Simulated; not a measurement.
**O on a Ta(111) slab cut from the Im-3m phase: a line through an energy map**

Aim: follow the energy of O on a Ta(111) slab cut from the Im-3m phase (6 atoms of substrate and one adsorbate in a 1 × 1 cell) along one coordinate, position of O7 along the second surface vector, from above Ta6, with the other held at position of O7 along the first surface vector, from above Ta6 = 0.000.

Method: DFT PBE+D3(BJ), scalar-relativistic, plane waves, PAW.

7 further runs of the same task are left out: 7 set aside as unsound or not needed.

**1. The starting structure**

The structure is trigonal, space group P3m1 (No. 156). Conventional cell: a = 4.646 Å, b = 4.646 Å, c = 21.486 Å, α = 90.00°, β = 90.00°, γ = 120.00°. Ta (site symmetry 3m) is surrounded by 4 Ta at 2.82 to 2.84 Å. Around Ta (site symmetry 3m) lie 7 Ta at 2.71 to 2.84 Å. Ta (site symmetry 3m) has 7 Ta at 2.59 to 2.84 Å as nearest neighbours. Ta (site symmetry 3m) has 13 Ta at 2.81 to 3.27 Å as nearest neighbours. Ta (site symmetry 3m) is surrounded by 7 Ta at 2.71 to 2.81 Å. Around Ta (site symmetry 3m) lie 1 O at 2.20 Å. Around O (site symmetry 3m) lie 1 Ta at 2.20 Å.

Coordinates:

```
Ta O
1.0
     4.64569    0.00000    0.00000
    -2.32284    4.02328    0.00000
     0.00000    0.00000   21.48649
Ta O
6 1
Direct
  0.66667 0.33333 0.18616
  0.33333 0.66667 0.23030
  0.00000 0.00000 0.27443
  0.66667 0.33333 0.31750
  0.33333 0.66667 0.35630
  0.00000 0.00000 0.39497
  0.00000 0.00000 0.49736
```

This is the geometry of the first run shown, built on a cell relaxed beforehand with the same method.

**2. What is varied**

Atoms count from 1 in the order of the input.

O is moved over the surface cell at a fixed height above a rigid substrate; the origin of the map has the adsorbate above Ta6; the height is held at 2.20 Å.

- position of O7 along the first surface vector, from above Ta6: 9 values from 0.000 to 0.889, periodic
- position of O7 along the second surface vector, from above Ta6: 9 values from 0.000 to 0.889, periodic

Nothing else is relaxed. Points are written as (first, second).

The two vectors of the plane (Å): (4.646, 0.000, 0.000); (-2.323, 4.023, 0.000).

**3. Point (0/9, 0/9) of the map's two axes**

A dipole layer in the vacuum cancels the field that periodic copies would set up if the slab's two faces differ.

The input, input.yaml:

```yaml
crystal:
  lattice:
    - [4.6456887172, 0.0, 0.0]
    - [-2.3228443586, 4.0232844472, 0.0]
    - [0.0, 0.0, 21.4864870149]
  atoms:
    - { symbol: Ta, position: [0.6666666667, 0.3333333333, 0.1861635174] }
    - { symbol: Ta, position: [0.3333333333, 0.6666666667, 0.2302981048] }
    - { symbol: Ta, position: [0.0, 0.0, 0.2744326921] }
    - { symbol: Ta, position: [0.6666666667, 0.3333333333, 0.3174996272] }
    - { symbol: Ta, position: [0.3333333333, 0.6666666667, 0.3562984635] }
    - { symbol: Ta, position: [0.0, 0.0, 0.3949685683] }
    - { symbol: O, position: [0.0, 0.0, 0.4973585029] }
basis:
  ecutwfc: 420
kpoints:
  mp_grid: { grid: [6, 6, 1] }
hamiltonian:
  xc: pbe
  pseudopotentials: { kind: paw, paw: { folder: soft_1 } }
  dispersion: d3bj
scf:
  occupations: { method: gaussian, width: 0.1 }
output:
  forces: true
  eigenvalues: true
efield:
  axis: 3
  dipole_correction: true
  ramp_width: 0.04
```

Command:

```sh
$ dft run input.yaml --threads 1 --pin off --max-ram 3072MiB --backend cpu --events-out ev --progress --plain --runs-dir out
```

The program printed, shortened:

```text
Warning: RAYON_NUM_THREADS=1 ignored (pool sized by the plan → 1); use --threads N
[...]
Pseudopotentials: kind: paw
Pseudopotential: Ta, paw, valence charge 13, recommended cutoff 420 eV (normal), <dir>
Pseudopotential: O, paw, valence charge 6, recommended cutoff 420 eV (normal), <dir>
Functional definition: PBE
[...]
Crystal: 7 atoms, lattice volume = 401.602 Å³
Basis set: ecut = 420 eV, 7925 PW (Γ), exchange–correlation on 64×64×288 points (8 copies of the dense FFT grid, shifted against one another)
Bands: 51, of which v1, the nominal top of the filled ones, is band 42 counted from 1 (41 counted from 0)
Symmetry: 6 space group operations
Space group: P3m1 (ITA 156), of the structure as read, at distance tolerance 7.4e-5 Å
[...]
E sigma→0 (E₀):  -60160.533768 eV
Entropy (-TS):   -0.059040 eV (-8.434 meV/atom)
Fermi energy:    0.721218 eV
Dipole field:    D = -0.245489 V/Å  (p = -0.544838 e·Å, saw-weighted, corrected)
Work function:   Φ+ = 8.8271 eV   Φ− = 3.5524 eV
Levels:          The Fermi level and band energies are counted from a zero that moves with the ramp; work functions are not
[...]
--- Forces (eV/Å), atoms counted from 1 ---
  atom   1  Ta     0.00000000    -0.00000000     1.94274426
  atom   2  Ta    -0.00000000     0.00000000    -0.09563306
  atom   3  Ta     0.00000000    -0.00000000    -2.73332808
  atom   4  Ta     0.00000000     0.00000000    -0.17532813
  atom   5  Ta     0.00000000    -0.00000000     0.30194775
  atom   6  Ta     0.00000000     0.00000000     6.95556626
  atom   7  O      0.00000000    -0.00000000    -6.19596876
[...]
--- Band table (eV; the first three rows and the last of 7) ---
[...]
```

It took 23 s on 1 thread of Arm Neoverse V1, shared host; peak memory 0.49 GiB.

From the log: work function 8.83 eV (top face), 3.55 eV (bottom face); dipole along +c -0.545 e·Å per cell.

**4. Point (0/9, 2/9) of the map's two axes**

input.yaml, as its differences from that of step 3:

```diff
@@ -12,3 +12,3 @@
     - { symbol: Ta, position: [0.0, 0.0, 0.3949685683] }
-    - { symbol: O, position: [0.0, 0.0, 0.4973585029] }
+    - { symbol: O, position: [0.0, 0.2222222222, 0.4973585029] }
 basis:
```

Command:

```sh
$ dft run input.yaml --threads 1 --pin off --max-ram 3072MiB --backend cpu --events-out ev --progress --plain --runs-dir out
```

The program printed:

```text
Warning: RAYON_NUM_THREADS=1 ignored (pool sized by the plan → 1); use --threads N
Engine: dft, aarch64-unknown-linux-gnu
Pseudopotentials: kind: paw
Pseudopotential: Ta, paw, valence charge 13, recommended cutoff 420 eV (normal), <dir>
Pseudopotential: O, paw, valence charge 6, recommended cutoff 420 eV (normal), <dir>
Functional definition: PBE
  parameter kappa = 0.804
  parameter beta = 0.06672455060314922
  exchange = pbe_x(kappa = kappa, mu = beta*pi^2/3)
  correlation = pbe_c(beta = beta)
Crystal: 7 atoms, lattice volume = 401.602 Å³
Basis set: ecut = 420 eV, 7925 PW (Γ), exchange–correlation on 64×64×288 points (8 copies of the dense FFT grid, shifted against one another)
Bands: 51, of which v1, the nominal top of the filled ones, is band 42 counted from 1 (41 counted from 0)
Symmetry: 1 space group operations
Space group: P1 (ITA 1), of the structure as read, at distance tolerance 7.4e-5 Å
k-points: 20 of 36 (time reversal used)
Non-local potential: Ta, projectors of the file, l = 0: 3, l = 1: 2, l = 2: 2, l = 3: 1
Non-local potential: O, projectors of the file, l = 0: 2, l = 1: 2, l = 2: 1
PAW form: soft (Blöchl's): semilocal exchange-correlation on the pseudo side does not see the compensation charge
PAW one-centre angular grid: Ta, 590 points (default); XC on 64 Gauss nodes
PAW one-centre angular grid: O, 110 points (default); XC on 64 Gauss nodes
Initial density: superposition of atomic densities (neutral atoms: chi_scale 0, normalization atom)
Initial wavefunctions: pseudopotential atomic-orbital guess
Functional: x = pbe(κ = 0.804, μ = 0.2195149727645171), c = pbe(β = 0.06672455060314922)
SCF iter   1: F=—  HF=-60167.193290 eV  |F-HF|=—  |Δ(HF+E_count)|=         —  Δρ=6.37e-2  dr2=7.54e1  ethr=3.10e-3  p=0.000 e·Å  D=7.85e-7 V/Å  ΔV_dip=-0.00 eV  dr2_dipole=2.39e1  V_vac-E_F(+/−)=7.31/7.31 eV  ⟨swp⟩=9.8  Hψ=5208  notcnv=0
efield: sawtooth ramp at fractional position 0.8218 (placed from the atoms, in the widest stretch of the axis that holds none; the zero of the levels goes with the place), width 0.0400; the density the first Hamiltonian is built on has a dipole p = 0.000 e·Å; the dipole correction subtracts the counter field D = 7.85e-7 V/Å, which shifts the + side's vacuum level by -0.00 eV against the − side's; the planar-averaged density in the ramp window peaks in size at 1.5e-6 e/Å³
preconditioner: auto → LDOS  [metal: Δε(μ)=0.007 eV  Ē_g=4.196 eV  σ=0.100 eV  W_gap=0.04  n_scr=68 (ndim 8)  ℏωp=10.8 eV  f_vac=0.581  D(μ)=8.77/eV (n_scr^D=66)  β→1.0]
SCF iter   2: F=—  HF=-60186.989910 eV  |F-HF|=—  |Δ(HF+E_count)|=    1.98e1  Δρ=1.57e-1  dr2=4.58e2  ethr=3.10e-3  p=-1.147 e·Å  D=-5.17e-1 V/Å  ΔV_dip=11.10 eV  dr2_dipole=2.17e2  V_vac-E_F(+/−)=11.58/0.48 eV  ⟨swp⟩=10.0  Hψ=4168  notcnv=0  defer=72  recentre
SCF iter   3: F=—  HF=-60162.999410 eV  |F-HF|=—  |Δ(HF+E_count)|=    2.40e1  Δρ=4.76e-2  dr2=3.54e1  ethr=3.10e-3  p=-0.041 e·Å  D=-1.87e-2 V/Å  ΔV_dip=0.40 eV  dr2_dipole=1.43e1  V_vac-E_F(+/−)=6.57/6.17 eV  ⟨swp⟩=5.3  Hψ=2995  notcnv=0  defer=56
SCF iter   4: F=—  HF=-60159.918165 eV  |F-HF|=—  |Δ(HF+E_count)|=    3.08e0  Δρ=1.54e-2  dr2=5.08e0  ethr=3.10e-3  p=-0.276 e·Å  D=-1.25e-1 V/Å  ΔV_dip=2.68 eV  dr2_dipole=2.28e0  V_vac-E_F(+/−)=7.55/4.87 eV  ⟨swp⟩=4.3  Hψ=1721  notcnv=0  defer=54
SCF iter   5: F=—  HF=-60160.206607 eV  |F-HF|=—  |Δ(HF+E_count)|=   2.88e-1  Δρ=5.79e-2  dr2=4.74e1  ethr=3.10e-3  p=-0.480 e·Å  D=-2.16e-1 V/Å  ΔV_dip=4.65 eV  dr2_dipole=1.36e1  V_vac-E_F(+/−)=8.54/3.89 eV  ⟨swp⟩=3.9  Hψ=1420  notcnv=0  defer=46  recentre
SCF iter   6: F=—  HF=-60159.995215 eV  |F-HF|=—  |Δ(HF+E_count)|=   2.11e-1  Δρ=2.89e-2  dr2=9.04e0  ethr=3.10e-3  p=-0.440 e·Å  D=-1.98e-1 V/Å  ΔV_dip=4.26 eV  dr2_dipole=2.30e0  V_vac-E_F(+/−)=7.85/3.60 eV  ⟨swp⟩=2.9  Hψ=1564  notcnv=0  defer=43
SCF iter   7: F=—  HF=-60159.719459 eV  |F-HF|=—  |Δ(HF+E_count)|=   2.76e-1  Δρ=1.76e-2  dr2=3.72e0  ethr=3.10e-3  p=-0.459 e·Å  D=-2.07e-1 V/Å  ΔV_dip=4.45 eV  dr2_dipole=1.11e0  V_vac-E_F(+/−)=8.16/3.72 eV  ⟨swp⟩=2.7  Hψ=1223  notcnv=0  defer=38
SCF iter   8: F=—  HF=-60159.633394 eV  |F-HF|=—  |Δ(HF+E_count)|=   8.61e-2  Δρ=1.42e-2  dr2=2.77e0  ethr=3.10e-3  p=-0.513 e·Å  D=-2.31e-1 V/Å  ΔV_dip=4.97 eV  dr2_dipole=8.69e-1  V_vac-E_F(+/−)=8.52/3.55 eV  ⟨swp⟩=1.4  Hψ=1048  notcnv=0  defer=38
SCF iter   9: F=—  HF=-60159.605822 eV  |F-HF|=—  |Δ(HF+E_count)|=   2.76e-2  Δρ=2.89e-3  dr2=7.52e-2  ethr=3.10e-3  p=-0.509 e·Å  D=-2.29e-1 V/Å  ΔV_dip=4.93 eV  dr2_dipole=2.50e-2  V_vac-E_F(+/−)=8.47/3.54 eV  ⟨swp⟩=1.4  Hψ=1141  notcnv=0  defer=38
SCF iter  10: F=—  HF=-60159.599210 eV  |F-HF|=—  |Δ(HF+E_count)|=   6.61e-3  Δρ=2.17e-3  dr2=5.57e-2  ethr=8.95e-5  p=-0.512 e·Å  D=-2.31e-1 V/Å  ΔV_dip=4.96 eV  dr2_dipole=1.96e-2  V_vac-E_F(+/−)=8.48/3.53 eV  ⟨swp⟩=2.0  Hψ=1278  notcnv=0  defer=38
SCF iter  11: F=—  HF=-60159.598185 eV  |F-HF|=—  |Δ(HF+E_count)|=   1.03e-3  Δρ=6.68e-4  dr2=4.14e-3  ethr=6.64e-5  p=-0.515 e·Å  D=-2.32e-1 V/Å  ΔV_dip=4.99 eV  dr2_dipole=1.40e-3  V_vac-E_F(+/−)=8.49/3.50 eV  ⟨swp⟩=1.5  Hψ=997  notcnv=0  defer=38
SCF iter  12: F=—  HF=-60159.598061 eV  |F-HF|=—  |Δ(HF+E_count)|=   1.23e-4  Δρ=7.99e-5  dr2=6.41e-5  ethr=4.93e-6  p=-0.516 e·Å  D=-2.33e-1 V/Å  ΔV_dip=5.00 eV  dr2_dipole=1.66e-5  V_vac-E_F(+/−)=8.49/3.50 eV  ⟨swp⟩=1.9  Hψ=1266  notcnv=0  defer=38
SCF iter  13: F=—  HF=-60159.598448 eV  |F-HF|=—  |Δ(HF+E_count)|=   3.87e-4  Δρ=8.06e-5  dr2=7.15e-5  ethr=7.63e-8  p=-0.516 e·Å  D=-2.33e-1 V/Å  ΔV_dip=5.00 eV  dr2_dipole=2.24e-5  V_vac-E_F(+/−)=8.49/3.50 eV  ⟨swp⟩=2.5  Hψ=1380  notcnv=0  defer=38
SCF iter  14: F=—  HF=-60159.598450 eV  |F-HF|=—  |Δ(HF+E_count)|=   1.58e-6  Δρ=1.44e-5  dr2=1.15e-6  ethr=7.63e-8  p=-0.516 e·Å  D=-2.33e-1 V/Å  ΔV_dip=5.00 eV  dr2_dipole=1.70e-7  V_vac-E_F(+/−)=8.49/3.50 eV  ⟨swp⟩=1.1  Hψ=991  notcnv=0  defer=38
SCF iter  15: F=—  HF=-60159.598450 eV  |F-HF|=—  |Δ(HF+E_count)|=   4.74e-7  Δρ=1.24e-5  dr2=1.84e-6  ethr=1.37e-9  p=-0.516 e·Å  D=-2.33e-1 V/Å  ΔV_dip=5.00 eV  dr2_dipole=5.88e-7  V_vac-E_F(+/−)=8.49/3.50 eV  ⟨swp⟩=3.0  Hψ=1452  notcnv=0  defer=38
SCF iter  16: F=-60159.598450 eV  HF=-60159.598450 eV  |F-HF|=3.55e-8  |Δ(HF+E_count)|=   1.14e-7  Δρ=2.52e-6  dr2=6.97e-8  ethr=1.19e-10  p=-0.516 e·Å  D=-2.33e-1 V/Å  ΔV_dip=5.00 eV  dr2_dipole=1.52e-8  V_vac-E_F(+/−)=8.49/3.50 eV  ⟨swp⟩=22.1  Hψ=5808  notcnv=0
SCF 1 converged in 16 iterations: F = -60159.598450 eV  dr2 = 6.97e-8
SCF converged after 16 iterations
Free energy (F): -60159.598450 eV
Harris-Foulkes:  -60159.598450 eV  (|F-HF|=3.55e-8)
Internal energy: -60159.530672 eV  (E = F + TS)
E sigma→0 (E₀):  -60159.564561 eV
Entropy (-TS):   -0.067778 eV (-9.683 meV/atom)
Fermi energy:    0.889692 eV
Dipole field:    D = -0.232681 V/Å  (p = -0.516410 e·Å, saw-weighted, corrected)
Work function:   Φ+ = 8.4949 eV   Φ− = 3.4954 eV
Levels:          The Fermi level and band energies are counted from a zero that moves with the ramp; work functions are not
--- Per-component energies (eV) ---
  E_band       = -2045.420355
  E_kinetic    = 2513.445057
  E_local      = -63958.753548  (includes V_loc(G=0)·N_el)
  E_nonlocal   = -13.354626
  E_hartree    = 30781.928647
  E_xc         = -1989.002162
  E_vxc        = -1479.440258  (∫ρ·V_xc dr)
  E_paw        = -49987.147800  (= ΣΔE_a)
  E_vpaw       = -657.091803  (= ΣTr[D̂ρ^β])
  E_aug_tail   = 0.001251  (compensation charges beyond the density's cutoff)
  E_efield     = 0.060079  (sawtooth field / dipole correction)
  E_vefield    = -14.119286  (∫n·V_field dr)
  E_ewald      = 22495.638589
  E_disp       = -2.346159  (pairwise vdW)
  E_smearing   = -0.067778  (= −TS)
  E_closure    = -0.000000  (closes the sum)
  Σ components = -60159.598450   (vs F -60159.598450, Δ=0.00e0)
--- Forces (eV/Å), atoms counted from 1 ---
  atom   1  Ta     0.02042730     0.02114437     2.03086870
  atom   2  Ta     0.01894545    -0.07897654    -0.33711029
  atom   3  Ta    -0.11335189     0.02281460    -2.53630348
  atom   4  Ta    -0.07353931    -0.04464438    -0.33571135
  atom   5  Ta     0.12973554    -0.26842188     0.71025956
  atom   6  Ta    -0.88914317     1.59666592     5.21584202
  atom   7  O      0.90693320    -1.24858414    -4.74789730
  max |Σ_I F_I| component: 5.21e-5 eV/Å
--- Band table (eV; the first three rows and the last of 20) ---
  k-point 0: bands = ["-66.9648", "-66.7692", "-66.4189", "-66.3215", "-66.1517", "-66.0402", "-33.6742", "-33.6015", "-33.4382", "-33.4297", "-33.3597", "-33.3518", "-33.2207", "-33.2148", "-33.0399", "-32.9205", "-32.9177", "-32.7963", "-32.6252", "-32.4563", "-32.4535", "-32.3617", "-32.3179", "-32.3150", "-14.1676", "-6.1810", "-3.5774", "-2.5451", "-2.5388", "-1.0846", "-0.9577", "-0.9504", "-0.7662", "-0.3566", "-0.3519", "-0.1820", "-0.0725", "0.0080", "0.1239", "0.4993", "0.5220", "0.7661", "0.8890", "1.1909", "1.2258", "1.3240", "2.2655", "3.3158", "3.3207", "3.8066", "4.1472"]
  k-point 1: bands = ["-66.9644", "-66.7681", "-66.4138", "-66.3236", "-66.1551", "-66.0416", "-33.6855", "-33.6165", "-33.4776", "-33.4499", "-33.3958", "-33.3751", "-33.1759", "-33.1703", "-33.0463", "-32.8799", "-32.8679", "-32.7596", "-32.6422", "-32.4550", "-32.4458", "-32.3810", "-32.3513", "-32.3169", "-14.1650", "-5.7961", "-3.4182", "-2.4287", "-2.3156", "-1.5648", "-1.4771", "-0.9724", "-0.9174", "-0.5086", "-0.3113", "-0.1652", "0.0724", "0.1945", "0.2901", "0.5847", "0.6472", "0.8185", "0.9230", "1.3251", "1.4037", "1.6556", "2.3587", "2.9619", "3.1517", "3.7884", "3.8379"]
  k-point 2: bands = ["-66.9635", "-66.7661", "-66.4023", "-66.3287", "-66.1620", "-66.0444", "-33.7149", "-33.6475", "-33.5619", "-33.4351", "-33.4265", "-33.3510", "-33.2119", "-33.1368", "-32.9440", "-32.8559", "-32.8026", "-32.7247", "-32.6482", "-32.5177", "-32.4381", "-32.4182", "-32.3355", "-32.3176", "-14.1599", "-4.7610", "-3.0851", "-2.5886", "-2.1530", "-1.8129", "-1.6917", "-0.9839", "-0.8692", "-0.6855", "-0.3380", "-0.2547", "-0.0484", "0.1483", "0.2232", "0.5261", "0.6895", "0.8224", "1.1220", "1.6361", "1.6853", "1.9822", "2.3000", "2.5817", "2.8549", "3.4244", "3.5919"]
  k-point 19: bands = ["-66.9631", "-66.7651", "-66.3956", "-66.3320", "-66.1657", "-66.0458", "-33.7241", "-33.6590", "-33.5968", "-33.4427", "-33.4134", "-33.3336", "-33.2146", "-33.1285", "-32.9272", "-32.8531", "-32.7807", "-32.7608", "-32.6419", "-32.4930", "-32.4505", "-32.4323", "-32.3183", "-32.3152", "-14.1577", "-3.5963", "-3.2793", "-2.8643", "-2.7343", "-1.5157", "-1.0378", "-0.7958", "-0.7216", "-0.6429", "-0.6390", "-0.4760", "-0.1048", "0.0196", "0.0824", "0.2369", "0.5756", "0.8044", "0.9529", "1.6092", "1.7748", "2.0218", "2.0678", "2.3243", "3.0538", "3.1383", "3.6963"]
```

It took 69 s on 1 thread of Arm Neoverse V1, shared host; peak memory 0.62 GiB.

Read from this run: work function 8.49 eV (top face), 3.50 eV (bottom face); dipole along +c -0.516 e·Å per cell.

[end of part 1 of 4]
